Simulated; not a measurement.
**CH7BGaN: one molecule under many settings**

Aim: run CH7BGaN under a spread of inputs, and see what each costs and gives.

The runs use an electronic-structure code, Gaussian basis; the settings change from run to run.

## Step 1: The geometry

An earlier PBE0-D4 in a triple-zeta def2 set relaxation fixed the geometry.

SMILES `B[NH][GaH][CH3]`, 11 atoms, charge 0, spin multiplicity 1.

Atoms are counted from 1 here; the program's logs count them from 0.

Bond lengths: B1–N2 1.397 Å, B1–H5 1.202 Å, B1–H6 1.201 Å, N2–Ga3 1.864 Å, N2–H7 1.010 Å, Ga3–C4 1.954 Å, Ga3–H8 1.568 Å, C4–H9 1.092 Å, C4–H10 1.093 Å, C4–H11 1.090 Å. Angles: N2–B1–H5 119.1°, N2–B1–H6 120.7°, H5–B1–H6 120.3°, B1–N2–Ga3 125.6°, B1–N2–H7 116.8°, Ga3–N2–H7 117.5°, N2–Ga3–C4 117.4°, N2–Ga3–H8 114.5°, C4–Ga3–H8 128.1°, Ga3–C4–H9 110.1°, Ga3–C4–H10 109.9°, Ga3–C4–H11 111.8°, H9–C4–H10 107.1°, H9–C4–H11 109.0°, H10–C4–H11 108.8°.

As a file:

```xyz
11
CH7BGaN
B     0.5561    1.5023    1.1068
N     1.0451    0.2001    0.9793
Ga    0.3612   -1.1099   -0.1562
C    -1.1745   -0.6277   -1.2649
H    -0.3878    1.8390    0.4432
H     1.0692    2.2775    1.8676
H     1.8394   -0.0472    1.5529
H     1.1154   -2.4830   -0.0940
H    -1.9910   -0.2640   -0.6374
H    -0.9032    0.1854   -1.9423
H    -1.5298   -1.4725   -1.8552
```

## Step 2: PBE0/x2c-TZVPPall

Options: coordinates scaled by 0.92, D4 dispersion.

Contents of in.yaml:

```yaml
crystal:
  periodic: [false, false, false]
  atoms:
    - {symbol: B, position_ang: [0.511589, 1.382147, 1.018262]}
    - {symbol: N, position_ang: [0.961513, 0.184068, 0.900999]}
    - {symbol: Ga, position_ang: [0.332272, -1.021073, -0.143746]}
    - {symbol: C, position_ang: [-1.080559, -0.577471, -1.163693]}
    - {symbol: H, position_ang: [-0.356803, 1.691843, 0.407776]}
    - {symbol: H, position_ang: [0.983636, 2.095266, 1.718229]}
    - {symbol: H, position_ang: [1.692278, -0.043401, 1.428674]}
    - {symbol: H, position_ang: [1.026141, -2.284386, -0.086438]}
    - {symbol: H, position_ang: [-1.831759, -0.242914, -0.586370]}
    - {symbol: H, position_ang: [-0.830936, 0.170611, -1.786919]}
    - {symbol: H, position_ang: [-1.407381, -1.354681, -1.706764]}
basis:
  gaussian: {orbitals: x2c-TZVPPall}
hamiltonian: {xc: {name: PBE0}, dispersion: d4}
output: {forces: true}
```

On the command line:

```
$ dft run in.yaml --threads 4 --pin off --events-out ev --progress --plain --max-ram 10444MiB
```

What it wrote:

```text
Functional definition: PBE0
  name "PBE0"
  cite "Adamo & Barone, J. Chem. Phys. 110, 6158 (1999) doi:10.1063/1.478522"
  cite "Perdew, Burke & Ernzerhof, Phys. Rev. Lett. 77, 3865 (1996) doi:10.1103/PhysRevLett.77.3865"
  parent pbe
  parameter a = 0.25
  parameter kappa = 0.804
  parameter beta = 0.06672455060314922
  exchange = (1 - a)*pbe_x(kappa = kappa, mu = beta*pi^2/3) + a*exact_x
  correlation = pbe_c(beta = beta)
1323 factors; their error is unknown
mean field evaluation 1: about -56189.3220 eV, gradient 8.8e1 eV
mean field evaluation 2: about -56176.6697 eV, gradient 1.1e2 eV
mean field evaluation 4: about -56203.5466 eV, gradient 7.2e0 eV
mean field evaluation 8: about -56203.8495 eV, gradient 2.7e-1 eV
mean field evaluation 16: about -56203.8496 eV, gradient 2.1e-5 eV
mean field -56203.84958174 eV, -2065.4533757914 hartree, gradient 2.1e-5 eV, S^2 0.000000; 0 other end points of the search recorded, 0 dependent functions left out
the calculation of the forces begins
reference -56203.84961686 eV, -2065.4533770822 hartree; 28, 28 occupied and 211, 211 virtual orbitals, 1323 factors
Total energy: -56204.03296464 eV, -2065.4601149888 hartree
Relativity: scalar
Atom 0 at     0.511589     1.382147     1.018262 Å, force    -1.293144     3.500232     0.360805 eV/Å
Atom 1 at     0.961513     0.184068     0.900999 Å, force     0.332402    -2.040579    -0.556402 eV/Å
Atom 2 at     0.332272    -1.021073    -0.143746 Å, force     0.014000    -1.974538    -0.815019 eV/Å
Atom 3 at    -1.080559    -0.577471    -1.163693 Å, force     0.545524    -0.461536     0.313670 eV/Å
Atom 4 at    -0.356803     1.691843     0.407776 Å, force    -2.244133     0.935973    -1.520870 eV/Å
Atom 5 at     0.983636     2.095266     1.718229 Å, force     1.156103     1.926931     1.789393 eV/Å
Atom 6 at     1.692278    -0.043401     1.428674 Å, force     3.699732    -1.179889     2.659635 eV/Å
Atom 7 at     1.026141    -2.284386    -0.086438 Å, force     1.039561    -1.925251     0.071180 eV/Å
Atom 8 at    -1.831759    -0.242914    -0.586370 Å, force    -2.828945     1.279797     2.103539 eV/Å
Atom 9 at    -0.830936     0.170611    -1.786919 Å, force     0.868508     2.801695    -2.330019 eV/Å
Atom 10 at    -1.407381    -1.354681    -1.706764 Å, force    -1.289610    -2.862834    -2.075912 eV/Å
Dipole moment:     0.038856    -0.257599    -0.075595 e Å
```

It took 3.4 s on 4 threads of AMD EPYC 7B13, shared host; peak memory 0.68 GiB.

Largest force 4.707 eV/Å, dipole 1.30 D.

## Step 3: PBE/aug-cc-pVDZ

This run has D3(BJ) dispersion.

Contents of in.yaml:

```yaml
crystal:
  periodic: [false, false, false]
  atoms:
    - {symbol: B, position_ang: [0.556075, 1.502333, 1.106807]}
    - {symbol: N, position_ang: [1.045123, 0.200074, 0.979346]}
    - {symbol: Ga, position_ang: [0.361165, -1.109862, -0.156246]}
    - {symbol: C, position_ang: [-1.174520, -0.627685, -1.264884]}
    - {symbol: H, position_ang: [-0.387830, 1.838960, 0.443235]}
    - {symbol: H, position_ang: [1.069170, 2.277463, 1.867640]}
    - {symbol: H, position_ang: [1.839432, -0.047174, 1.552907]}
    - {symbol: H, position_ang: [1.115371, -2.483028, -0.093954]}
    - {symbol: H, position_ang: [-1.991042, -0.264037, -0.637359]}
    - {symbol: H, position_ang: [-0.903192, 0.185446, -1.942304]}
    - {symbol: H, position_ang: [-1.529762, -1.472480, -1.855178]}
basis:
  gaussian: {orbitals: aug-cc-pVDZ}
hamiltonian: {xc: {name: PBE}, dispersion: d3bj}
```

Same command.

What it wrote:

```text
Functional definition: PBE
  name "PBE"
  cite "Perdew, Burke & Ernzerhof, Phys. Rev. Lett. 77, 3865 (1996) doi:10.1103/PhysRevLett.77.3865"
  parent pbe
  parameter kappa = 0.804
  parameter beta = 0.06672455060314922
  exchange = pbe_x(kappa = kappa, mu = beta*pi^2/3)
  correlation = pbe_c(beta = beta)
1557 factors; their error is unknown
mean field evaluation 1: about -55661.7754 eV, gradient 9.6e1 eV
mean field evaluation 2: about -55587.7672 eV, gradient 1.7e2 eV
mean field evaluation 4: about -55681.7892 eV, gradient 2.5e1 eV
mean field evaluation 8: about -55683.2122 eV, gradient 8.9e-2 eV
mean field evaluation 16: about -55683.1814 eV, gradient 3.5e-5 eV
mean field -55683.18137259 eV, -2046.3191720269 hartree, gradient 3.5e-5 eV, S^2 0.000000; 0 other end points of the search recorded, 0 dependent functions left out
reference -55683.18147402 eV, -2046.3191757543 hartree; 28, 28 occupied and 140, 140 virtual orbitals, 1557 factors
Total energy: -55683.36944958 eV, -2046.3260837286 hartree
```

Wall time 1.7 s (4 threads of AMD EPYC 7B13, shared host).

## Step 4: B3LYP5/x2c-TZVPPall

This run has charge +1, multiplicity 2, coordinates scaled by 0.96.

Contents of in.yaml:

```yaml
crystal:
  periodic: [false, false, false]
  atoms:
    - {symbol: B, position_ang: [0.533832, 1.442240, 1.062534]}
    - {symbol: N, position_ang: [1.003318, 0.192071, 0.940173]}
    - {symbol: Ga, position_ang: [0.346718, -1.065467, -0.149996]}
    - {symbol: C, position_ang: [-1.127540, -0.602578, -1.214288]}
    - {symbol: H, position_ang: [-0.372316, 1.765401, 0.425505]}
    - {symbol: H, position_ang: [1.026403, 2.186365, 1.792935]}
    - {symbol: H, position_ang: [1.765855, -0.045288, 1.490790]}
    - {symbol: H, position_ang: [1.070756, -2.383707, -0.090196]}
    - {symbol: H, position_ang: [-1.911401, -0.253476, -0.611865]}
    - {symbol: H, position_ang: [-0.867064, 0.178028, -1.864611]}
    - {symbol: H, position_ang: [-1.468571, -1.413580, -1.780971]}
basis:
  gaussian: {orbitals: x2c-TZVPPall}
total_charge: 1
magnetization: {spin_polarized: true, initial_magnetization: 1}
hamiltonian: {xc: {name: B3LYP5}}
output: {forces: true}
```

Launched as before.

What it wrote:

```text
Functional definition: B3LYP5
  name "B3LYP5"
  cite "Stephens, Devlin, Chabalowski & Frisch, J. Phys. Chem. 98, 11623 (1994) doi:10.1021/j100096a001"
  cite "Becke, Phys. Rev. A 38, 3098 (1988) doi:10.1103/PhysRevA.38.3098"
  cite "Lee, Yang & Parr, Phys. Rev. B 37, 785 (1988) doi:10.1103/PhysRevB.37.785"
  cite "Vosko, Wilk & Nusair, Can. J. Phys. 58, 1200 (1980) doi:10.1139/p80-159"
  parameter a0 = 0.2
  parameter ax = 0.72
  parameter ac = 0.81
  exchange = (1 - a0 - ax)*slater_x + ax*b88_x + a0*exact_x
  correlation = (1 - ac)*vwn5_c + ac*lyp_c
1318 factors; their error is unknown
mean field evaluation 1: about -56173.6972 eV, gradient 8.3e1 eV
mean field evaluation 2: about -56060.0643 eV, gradient 1.5e2 eV
mean field evaluation 4: about -56197.6350 eV, gradient 2.8e1 eV
mean field evaluation 8: about -56202.1248 eV, gradient 7.0e-1 eV
mean field evaluation 16: about -56202.2738 eV, gradient 5.2e-2 eV
mean field evaluation 32: about -56202.2739 eV, gradient 1.4e-5 eV
mean field evaluation 64: about -56202.2599 eV, gradient 4.3e-6 eV
mean field -56202.27386291 eV, -2065.3954691926 hartree, gradient 9.4e-7 eV, S^2 0.756977; 6 other end points of the search recorded, 0 dependent functions left out
the calculation of the forces begins
reference -56202.27413649 eV, -2065.3954792465 hartree; 28, 27 occupied and 211, 212 virtual orbitals, 1318 factors
Total energy: -56202.27413649 eV, -2065.3954792465 hartree
Relativity: scalar
Atom 0 at     0.533832     1.442240     1.062534 Å, force    -0.806828    -0.755882    -1.004835 eV/Å
Atom 1 at     1.003318     0.192071     0.940173 Å, force     1.130973     0.029129     0.979429 eV/Å
Atom 2 at     0.346718    -1.065467    -0.149996 Å, force    -0.734678     0.605838    -0.366976 eV/Å
Atom 3 at    -1.127540    -0.602578    -1.214288 Å, force    -0.644424    -0.504798    -0.761303 eV/Å
Atom 4 at    -0.372316     1.765401     0.425505 Å, force    -1.143996     0.986362    -0.566660 eV/Å
Atom 5 at     1.026403     2.186365     1.792935 Å, force     0.587334     1.276033     1.036213 eV/Å
Atom 6 at     1.765855    -0.045288     1.490790 Å, force     1.754801    -0.702181     1.200768 eV/Å
Atom 7 at     1.070756    -2.383707    -0.090196 Å, force     0.664482    -1.208935     0.055872 eV/Å
Atom 8 at    -1.911401    -0.253476    -0.611865 Å, force    -1.088428     0.355645     1.250970 eV/Å
Atom 9 at    -0.867064     0.178028    -1.864611 Å, force     0.772855     1.134465    -0.991783 eV/Å
Atom 10 at    -1.468571    -1.413580    -1.780971 Å, force    -0.492091    -1.215676    -0.831695 eV/Å
Dipole moment:     0.124050     0.022080     0.112936 e Å
```

It took 18 s on 4 threads of AMD EPYC 7B13, shared host; peak memory 0.87 GiB.

Largest force 2.239 eV/Å, ⟨S²⟩ 0.757.

## Step 5: r2SCAN/cc-pVDZ

Set apart from the defaults: a grid of angular degree 11, D3(BJ) dispersion.

Contents of in.yaml:

```yaml
crystal:
  periodic: [false, false, false]
  atoms:
    - {symbol: B, position_ang: [0.556075, 1.502333, 1.106807]}
    - {symbol: N, position_ang: [1.045123, 0.200074, 0.979346]}
    - {symbol: Ga, position_ang: [0.361165, -1.109862, -0.156246]}
    - {symbol: C, position_ang: [-1.174520, -0.627685, -1.264884]}
    - {symbol: H, position_ang: [-0.387830, 1.838960, 0.443235]}
    - {symbol: H, position_ang: [1.069170, 2.277463, 1.867640]}
    - {symbol: H, position_ang: [1.839432, -0.047174, 1.552907]}
    - {symbol: H, position_ang: [1.115371, -2.483028, -0.093954]}
    - {symbol: H, position_ang: [-1.991042, -0.264037, -0.637359]}
    - {symbol: H, position_ang: [-0.903192, 0.185446, -1.942304]}
    - {symbol: H, position_ang: [-1.529762, -1.472480, -1.855178]}
basis:
  gaussian: {orbitals: cc-pVDZ, final_grid: {core_spheres: 5, valence_spheres: 4, degree: 11}}
hamiltonian: {xc: {name: r2SCAN}, dispersion: d3bj}
output: {forces: true}
```

Same command.

What it wrote:

```text
Warning: the engine holds no damping parameters fitted to this dispersion correction and functional, so the run takes those fitted to r2scan beside the three-body term, which d3bj leaves out (hamiltonian.dispersion, under Limitations)
Functional definition: r2SCAN
  name "r2SCAN"
  cite "Furness, Kaplan, Ning, Perdew & Sun, J. Phys. Chem. Lett. 11, 8208 (2020) doi:10.1021/acs.jpclett.0c02405"
  cite "Furness, Kaplan, Ning, Perdew & Sun, J. Phys. Chem. Lett. 11, 9248 (2020) doi:10.1021/acs.jpclett.0c03077"
  parent r2scan
  parameter k0 = 0.174
  parameter k1 = 0.065
  parameter a1 = 4.9479
  exchange = r2scan_x(k0 = k0, k1 = k1, a1 = a1)
  correlation = r2scan_c
1316 factors; their error is unknown
mean field evaluation 1: about -55681.1506 eV, gradient 7.3e1 eV
mean field evaluation 2: about -55650.9292 eV, gradient 1.2e2 eV
mean field evaluation 4: about -55693.0509 eV, gradient 1.1e1 eV
mean field evaluation 8: about -55693.3961 eV, gradient 7.5e-1 eV
mean field evaluation 16: about -55693.3594 eV, gradient 1.4e-4 eV
mean field -55693.35940970 eV, -2046.6932079916 hartree, gradient 3.0e-5 eV, S^2 0.000000; 0 other end points of the search recorded, 0 dependent functions left out
the calculation of the forces begins
reference -55693.35941837 eV, -2046.6932083103 hartree; 28, 28 occupied and 76, 76 virtual orbitals, 1316 factors
Total energy: -55693.41326103 eV, -2046.6951869916 hartree
Atom 0 at     0.556075     1.502333     1.106807 Å, force    -0.000071     0.080960     0.028998 eV/Å
Atom 1 at     1.045123     0.200074     0.979346 Å, force    -0.107173    -0.023916    -0.107905 eV/Å
Atom 2 at     0.361165    -1.109862    -0.156246 Å, force    -0.208987    -0.178013    -0.252976 eV/Å
Atom 3 at    -1.174520    -0.627685    -1.264884 Å, force     0.516657    -0.180628     0.366322 eV/Å
Atom 4 at    -0.387830     1.838960     0.443235 Å, force    -0.194023     0.092794    -0.130679 eV/Å
Atom 5 at     1.069170     2.277463     1.867640 Å, force     0.108875     0.189847     0.170735 eV/Å
Atom 6 at     1.839432    -0.047174     1.552907 Å, force     0.272735    -0.148661     0.167546 eV/Å
Atom 7 at     1.115371    -2.483028    -0.093954 Å, force    -0.019136     0.102090     0.024980 eV/Å
Atom 8 at    -1.991042    -0.264037    -0.637359 Å, force    -0.288871     0.093988     0.199964 eV/Å
Atom 9 at    -0.903192     0.185446    -1.942304 Å, force     0.102185     0.229362    -0.202427 eV/Å
Atom 10 at    -1.529762    -1.472480    -1.855178 Å, force    -0.182192    -0.257822    -0.264558 eV/Å
Dipole moment:     0.022509    -0.299493    -0.106941 e Å
```

Wall time 1 s (4 threads of AMD EPYC 7B13, shared host).

Largest force 0.659 eV/Å, dipole 1.53 D.

## Step 6: r2SCAN0/aug-cc-pVTZ

This run has D3(BJ) with three-body dispersion.

in.yaml, as its differences from that of step 5:

```diff
@@ -15,4 +15,3 @@
 basis:
-  gaussian: {orbitals: cc-pVDZ, final_grid: {core_spheres: 5, valence_spheres: 4, degree: 11}}
-hamiltonian: {xc: {name: r2SCAN}, dispersion: d3bj}
-output: {forces: true}
+  gaussian: {orbitals: aug-cc-pVTZ}
+hamiltonian: {xc: {name: r2SCAN0}, dispersion: d3bjatm}
```

Same command.

What it wrote:

```text
Functional definition: r2SCAN0
  name "r2SCAN0"
  cite "Bursch, Neugebauer, Ehlert & Grimme, J. Chem. Phys. 156, 134105 (2022) doi:10.1063/5.0086040"
  cite "Furness, Kaplan, Ning, Perdew & Sun, J. Phys. Chem. Lett. 11, 8208 (2020) doi:10.1021/acs.jpclett.0c02405"
  cite "Furness, Kaplan, Ning, Perdew & Sun, J. Phys. Chem. Lett. 11, 9248 (2020) doi:10.1021/acs.jpclett.0c03077"
  parent r2scan
  parameter a = 0.25
  parameter k0 = 0.174
  parameter k1 = 0.065
  parameter a1 = 4.9479
  exchange = (1 - a)*r2scan_x(k0 = k0, k1 = k1, a1 = a1) + a*exact_x
  correlation = r2scan_c
1564 factors; their error is unknown
mean field evaluation 1: about -55682.5460 eV, gradient 7.9e1 eV
mean field evaluation 2: about -55668.9420 eV, gradient 1.0e2 eV
mean field evaluation 4: about -55695.2695 eV, gradient 7.5e0 eV
mean field evaluation 8: about -55695.6156 eV, gradient 4.0e-1 eV
mean field evaluation 16: about -55695.6158 eV, gradient 4.5e-5 eV
mean field -55695.61582374 eV, -2046.7761296781 hartree, gradient 4.5e-5 eV, S^2 0.000000; 0 other end points of the search recorded, 0 dependent functions left out
reference -55695.61584046 eV, -2046.7761302925 hartree; 28, 28 occupied and 330, 330 virtual orbitals, 1564 factors
Total energy: -55695.67860915 eV, -2046.7784369993 hartree
```

It took 7.5 s on 4 threads of AMD EPYC 7B13, shared host; peak memory 0.97 GiB.

## Step 7: wB97X/cc-pVDZ

Set apart from the defaults: atoms shaken by 0.03 Å, high accuracy.

Contents of in.yaml:

```yaml
crystal:
  periodic: [false, false, false]
  atoms:
    - {symbol: B, position_ang: [0.558359, 1.516752, 1.088177]}
    - {symbol: N, position_ang: [1.062136, 0.200078, 0.972397]}
    - {symbol: Ga, position_ang: [0.382389, -1.107916, -0.113301]}
    - {symbol: C, position_ang: [-1.123545, -0.719806, -1.269701]}
    - {symbol: H, position_ang: [-0.436322, 1.844783, 0.405844]}
    - {symbol: H, position_ang: [1.064247, 2.300826, 1.859171]}
    - {symbol: H, position_ang: [1.831950, -0.095810, 1.553318]}
    - {symbol: H, position_ang: [1.122648, -2.485155, -0.113011]}
    - {symbol: H, position_ang: [-1.989371, -0.297231, -0.626299]}
    - {symbol: H, position_ang: [-0.896504, 0.160276, -1.951560]}
    - {symbol: H, position_ang: [-1.547725, -1.427890, -1.871861]}
basis:
  gaussian: {orbitals: cc-pVDZ}
hamiltonian: {xc: {name: wB97X}}
accuracy: high
output: {forces: true}
```

Same command.

What it wrote:

```text
Functional definition: wB97X
  name "wB97X"
  cite "Chai & Head-Gordon, J. Chem. Phys. 128, 084106 (2008) doi:10.1063/1.2834918"
  cite "Becke, J. Chem. Phys. 107, 8554 (1997) doi:10.1063/1.475007"
  parameter omega = 0.3/bohr
  parameter cx = 0.157706
  parameter cx1 = 0.726479
  parameter cx2 = 1.04760
  parameter cx3 = -5.70635
  parameter cx4 = 13.2794
  parameter css1 = -4.33879
  parameter css2 = 18.2308
  parameter css3 = -31.7430
  parameter css4 = 17.2901
  parameter cos1 = 2.37031
  parameter cos2 = -11.3995
  parameter cos3 = 6.58405
  parameter cos4 = -3.78132
  # The coefficients of nought are those of the uniform gas.
  exchange = spin_sum(e_x_unif_sr(omega)*poly(b97_u_x, 1 - cx, cx1, cx2, cx3, cx4)) + cx*exact_x_sr(omega)
      + exact_x_lr(omega)
  correlation = spin_sum(e_c_pw_same_spin*poly(b97_u_same, 1, css1, css2, css3, css4))
      + integral(e_c_pw_opposite_spin*poly(b97_u_opposite, 1, cos1, cos2, cos3, cos4))
2498 factors; integrals over basis functions are off by at most 4.4e-9 eV
459 factors; integrals over basis functions are off by at most 2.1e-9 eV
mean field evaluation 1: about -55690.1267 eV, gradient 5.1e1 eV
mean field evaluation 2: about -55690.7955 eV, gradient 4.9e1 eV
mean field evaluation 4: about -55695.8210 eV, gradient 2.1e0 eV
mean field evaluation 8: about -55695.9332 eV, gradient 6.6e-2 eV
mean field evaluation 16: about -55695.9333 eV, gradient 1.1e-5 eV
mean field -55695.93325148 eV, -2046.7877949324 hartree, gradient 6.5e-8 eV, S^2 0.000000; 0 other end points of the search recorded, 0 dependent functions left out
the calculation of the forces begins
reference -55695.93324786 eV, -2046.7877947994 hartree; 28, 28 occupied and 76, 76 virtual orbitals, 2498 factors
Total energy: -55695.93324786 eV, -2046.7877947994 hartree
Atom 0 at     0.558359     1.516752     1.088177 Å, force    -0.389132    -0.193532    -0.226445 eV/Å
Atom 1 at     1.062136     0.200078     0.972397 Å, force    -0.337166     0.614673     0.098626 eV/Å
Atom 2 at     0.382389    -1.107916    -0.113301 Å, force    -0.195072    -0.755056    -0.759278 eV/Å
Atom 3 at    -1.123545    -0.719806    -1.269701 Å, force    -0.328897     4.261082     1.926186 eV/Å
Atom 4 at    -0.436322     1.844783     0.405844 Å, force     0.659431    -0.208536     0.366287 eV/Å
Atom 5 at     1.064247     2.300826     1.859171 Å, force     0.017022     0.048358    -0.009639 eV/Å
Atom 6 at     1.831950    -0.095810     1.553318 Å, force     0.316008     0.235264     0.273492 eV/Å
Atom 7 at     1.122648    -2.485155    -0.113011 Å, force     0.095504    -0.045403     0.160620 eV/Å
Atom 8 at    -1.989371    -0.297231    -0.626299 Å, force     1.156789    -0.575809    -0.715994 eV/Å
Atom 9 at    -0.896504     0.160276    -1.951560 Å, force     0.031774    -0.705706     0.643163 eV/Å
Atom 10 at    -1.547725    -1.427890    -1.871861 Å, force    -1.026259    -2.675335    -1.757019 eV/Å
Dipole moment:     0.037921    -0.238366    -0.030910 e Å
```

It took 11 s on 4 threads of AMD EPYC 7B13, shared host; peak memory 0.75 GiB.

Largest force 4.688 eV/Å, dipole 1.17 D.

[end of part 1 of 2]
